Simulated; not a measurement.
# C₂H₉BSi: trial inputs and their diagnosis

Aim: try 3 inputs for C₂H₉BSi as typed, read how each ends, and find what has to change.

Method: the settings change from run to run; program: unnamed code, Gaussian basis.

### Step 1. The molecule

The geometry comes from an earlier relaxation with PBE0-D4 in a triple-zeta def2 set; it is a stationary point, not always the lowest conformer.

13 atoms, charge 0, spin multiplicity 1.

Atoms are counted from 1 here; the program's logs count them from 0.

Bond lengths: B1–C2 1.529 Å, B1–H5 1.199 Å, B1–H6 1.199 Å, C2–C3 1.528 Å, C2–Si4 1.911 Å, C2–H7 1.098 Å, C3–H8 1.093 Å, C3–H9 1.093 Å, C3–H10 1.093 Å, Si4–H11 1.485 Å, Si4–H12 1.488 Å, Si4–H13 1.487 Å. Angles: C2–B1–H5 120.6°, C2–B1–H6 120.4°, H5–B1–H6 118.8°, B1–C2–C3 118.8°, B1–C2–Si4 100.2°, B1–C2–H7 112.5°, C3–C2–Si4 109.8°, C3–C2–H7 112.5°, Si4–C2–H7 100.6°, C2–C3–H8 110.7°, C2–C3–H9 112.6°, C2–C3–H10 111.0°, H8–C3–H9 107.5°, H8–C3–H10 107.1°, H9–C3–H10 107.8°, C2–Si4–H11 111.4°, C2–Si4–H12 111.6°, C2–Si4–H13 107.1° and more.

### Step 2. Input 1

Input file in.yaml:

```yaml
crystal:
  periodic: [false, false, false]
  atoms:
    - {symbol: B, position_ang: [-0.501718, 0.746826, -0.524292]}
    - {symbol: C, position_ang: [0.217479, 0.229238, -0.195714]}
    - {symbol: C, position_ang: [0.487459, 0.471944, 0.797449]}
    - {symbol: Si, position_ang: [-0.202072, -1.028216, -0.231588]}
    - {symbol: H, position_ang: [-0.628850, 0.725606, -1.232084]}
    - {symbol: H, position_ang: [-1.140597, 0.966917, -0.094616]}
    - {symbol: H, position_ang: [0.722494, 0.154535, -0.588854]}
    - {symbol: H, position_ang: [0.753311, 1.170853, 0.702580]}
    - {symbol: H, position_ang: [0.932939, -0.016879, 0.916327]}
    - {symbol: H, position_ang: [-0.025107, 0.406480, 1.097193]}
    - {symbol: H, position_ang: [-0.278551, -1.179268, -1.208030]}
    - {symbol: H, position_ang: [-1.131122, -0.953699, 0.198384]}
    - {symbol: H, position_ang: [0.478025, -1.384325, 0.252426]}
basis:
  gaussian: {orbitals: cc-pVDZ, fitting: {mean_field: def2-universal-jkfit}}
total_charge: -1
magnetization: {spin_polarized: true, initial_magnetization: 1}
hamiltonian: {xc: {name: revPBE0}, pseudopotentials: {relativity: none}}
```

On the command line:

```sh
dft run in.yaml --threads 4 --pin off --events-out ev --progress --plain --max-ram 10444MiB
```

The log of the run:

```text
Functional definition: revPBE0
  name "revPBE0"
  cite "Zhang & Yang, Phys. Rev. Lett. 80, 890 (1998) doi:10.1103/PhysRevLett.80.890"
  cite "Adamo & Barone, J. Chem. Phys. 110, 6158 (1999) doi:10.1063/1.478522"
  cite "Perdew, Burke & Ernzerhof, Phys. Rev. Lett. 77, 3865 (1996) doi:10.1103/PhysRevLett.77.3865"
  parameter a = 0.25
  parameter kappa = 1.245
  parameter beta = 0.06672455060314922
  exchange = (1 - a)*pbe_x(kappa = kappa, mu = beta*pi^2/3) + a*exact_x
  correlation = pbe_c(beta = beta)
515 factors; integrals over basis functions are off by at most 9.7e-2 eV
mean field evaluation 1: about -10641.1440 eV, gradient 8.2e1 eV
mean field evaluation 2: about -10492.9196 eV, gradient 1.7e2 eV
mean field evaluation 4: about -10669.2976 eV, gradient 1.1e1 eV
mean field evaluation 8: about -10669.9504 eV, gradient 3.1e-1 eV
mean field evaluation 16: about -10669.9494 eV, gradient 5.8e-4 eV
mean field -10669.94937027 eV, -392.1134070061 hartree, gradient 4.4e-5 eV, S^2 0.753521; 2 other end points of the search recorded, 0 dependent functions left out
reference -10669.94940461 eV, -392.1134082678 hartree; 21, 20 occupied and 84, 85 virtual orbitals, 515 factors
Total energy: -10669.94940461 eV, -392.1134082678 hartree
```

Run time: 1.7 s. Hardware: 4 threads of INTEL XEON PLATINUM 8581C at 2.10GHz, shared host.

**Diagnosis.** It ended without an error, which proves nothing about the input. The geometry is squeezed well below its size. The shortest distance is 0.60 Å (C3–H10), against 1.09 Å in the relaxed molecule. It also asks for charge -1 and multiplicity 2, another species or state than the molecule above. Its energy is no property of the relaxed molecule. Fix: use the relaxed coordinates, and set charge and spin to those of the species named.

### Step 3. Input 2

Input file in.yaml:

```yaml
crystal:
  periodic: [false, false, false]
  atoms:
    - {symbol: B, position_ang: [-0.836197, 1.066894, -0.873820]}
    - {symbol: C, position_ang: [0.362465, 0.327483, -0.279591]}
    - {symbol: C, position_ang: [0.812432, 0.674206, 1.139213]}
    - {symbol: Si, position_ang: [-0.288675, -1.468880, -0.330840]}
    - {symbol: H, position_ang: [-1.048083, 1.036580, -2.053474]}
    - {symbol: H, position_ang: [-1.629424, 1.611529, -0.157693]}
    - {symbol: H, position_ang: [1.204157, 0.257559, -0.981424]}
    - {symbol: H, position_ang: [1.255518, 1.672648, 1.170967]}
    - {symbol: H, position_ang: [1.554899, -0.028132, 1.527212]}
    - {symbol: H, position_ang: [-0.035867, 0.677466, 1.828655]}
    - {symbol: H, position_ang: [-0.397929, -1.965447, -1.725757]}
    - {symbol: H, position_ang: [-1.615889, -1.589498, 0.330640]}
    - {symbol: H, position_ang: [0.682893, -2.307208, 0.420709]}
basis:
  gaussian: {orbitals: def2-SVPD}
hamiltonian: {xc: {name: HF}}
correlation: {active_space: {window: {electrons: 6, orbitals: 2}}}
output: {forces: true}
```

The command is unchanged.

The log of the run:

```text
Functional definition: HF
  name "HF"
  cite "Fock, Z. Phys. 61, 126 (1930) doi:10.1007/BF01340294"
  parent pbe
  exchange = exact_x
  correlation = 0
1544 factors; integrals over basis functions are off by at most 1.0e-3 eV
mean field evaluation 1: about -10729.7266 eV, gradient 2.7e1 eV
mean field evaluation 2: about -10729.8697 eV, gradient 2.7e1 eV
mean field evaluation 4: about -10732.3674 eV, gradient 3.6e0 eV
mean field evaluation 8: about -10732.4149 eV, gradient 1.7e-1 eV
mean field -10732.41506273 eV, -394.4089788632 hartree, gradient 3.0e-6 eV, S^2 0.000000; 0 other end points of the search recorded, 0 dependent functions left out
reference -10732.41506273 eV, -394.4089788632 hartree; 20, 20 occupied and 136, 136 virtual orbitals, 1544 factors
Error: 6 electrons in 2 orbitals form no window around the highest filled level of the reference
```

Run time: 1.1 s. Hardware: 4 threads of INTEL XEON PLATINUM 8581C at 2.10GHz, shared host; peak memory 0.38 GiB.

Diagnosis: The run stopped with an error. The active space doesn't fit the electrons. Cure: choose a window whose electrons and orbitals fit the reference.

### Step 4. Input 3

Input file in.yaml:

```yaml
crystal:
  periodic: [false, false, false]
  atoms:
    - {symbol: B, position_ang: [-0.885255, 1.060861, -0.883138]}
    - {symbol: C, position_ang: [0.332418, 0.364754, -0.265158]}
    - {symbol: C, position_ang: [0.808756, 0.703276, 1.142994]}
    - {symbol: Si, position_ang: [-0.274002, -1.469688, -0.318247]}
    - {symbol: H, position_ang: [-1.070804, 1.043054, -2.005683]}
    - {symbol: H, position_ang: [-1.606346, 1.624471, -0.186717]}
    - {symbol: H, position_ang: [1.133424, 0.261292, -1.011919]}
    - {symbol: H, position_ang: [1.273735, 1.668154, 1.166815]}
    - {symbol: H, position_ang: [1.565773, -0.019528, 1.525579]}
    - {symbol: H, position_ang: [-0.042658, 0.682569, 1.834152]}
    - {symbol: H, position_ang: [-0.414395, -1.961518, -1.770628]}
    - {symbol: H, position_ang: [-1.607441, -1.560037, 0.334059]}
    - {symbol: H, position_ang: [0.718307, -2.292195, 0.422691]}
basis:
  gaussian: {orbitals: def2-mTZVP, fitting: {mean_field: def2-universal-jkfit}}
hamiltonian: {xc: {name: HF}}
correlation: {active_space: {window: {electrons: 6, orbitals: 2}}}
output: {forces: true}
```

The command is unchanged.

The log of the run:

```text
Functional definition: HF
  name "HF"
  cite "Fock, Z. Phys. 61, 126 (1930) doi:10.1007/BF01340294"
  parent pbe
  exchange = exact_x
  correlation = 0
515 factors; integrals over basis functions are off by at most 6.6e-1 eV
mean field evaluation 1: about -10733.8412 eV, gradient 3.3e1 eV
mean field evaluation 2: about -10736.6132 eV, gradient 1.4e1 eV
mean field evaluation 4: about -10737.2055 eV, gradient 4.9e-1 eV
mean field -10737.20743853 eV, -394.5850954253 hartree, gradient 9.5e-7 eV, S^2 0.000000; 0 other end points of the search recorded, 0 dependent functions left out
reference -10737.20743853 eV, -394.5850954253 hartree; 20, 20 occupied and 86, 86 virtual orbitals, 515 factors
Error: 6 electrons in 2 orbitals form no window around the highest filled level of the reference
```

Run time: 0.25 s. Hardware: 4 threads of INTEL XEON PLATINUM 8581C at 2.10GHz, shared host.

**Diagnosis.** The run stopped with an error. The active space doesn't fit the electrons. Its coordinates are also moved off the relaxed structure (shortest distance 1.07 Å, against 1.09 Å), and have to be restored too. To mend it, choose a window whose electrons and orbitals fit the reference.

### Step 5. Summary

```tsv
input	level	ended	cause	time
1	revPBE0/cc-pVDZ	converged	the geometry is squeezed well below its size	1.7 s
2	HF/def2-SVPD	stopped by an error	the active space doesn't fit the electrons	1.1 s
3	HF/def2-mTZVP	stopped by an error	the active space doesn't fit the electrons	0.25 s
```

**Reading.** 1 converged, 2 stopped by an error. The dangerous case is the input that converges on a wrong geometry, charge, spin, basis or grid: often only a look at the input shows it.

Hardware for the timed runs behind this: 4 threads of Intel Xeon Platinum 8581C. The machines were shared with other jobs. The program was a development build.
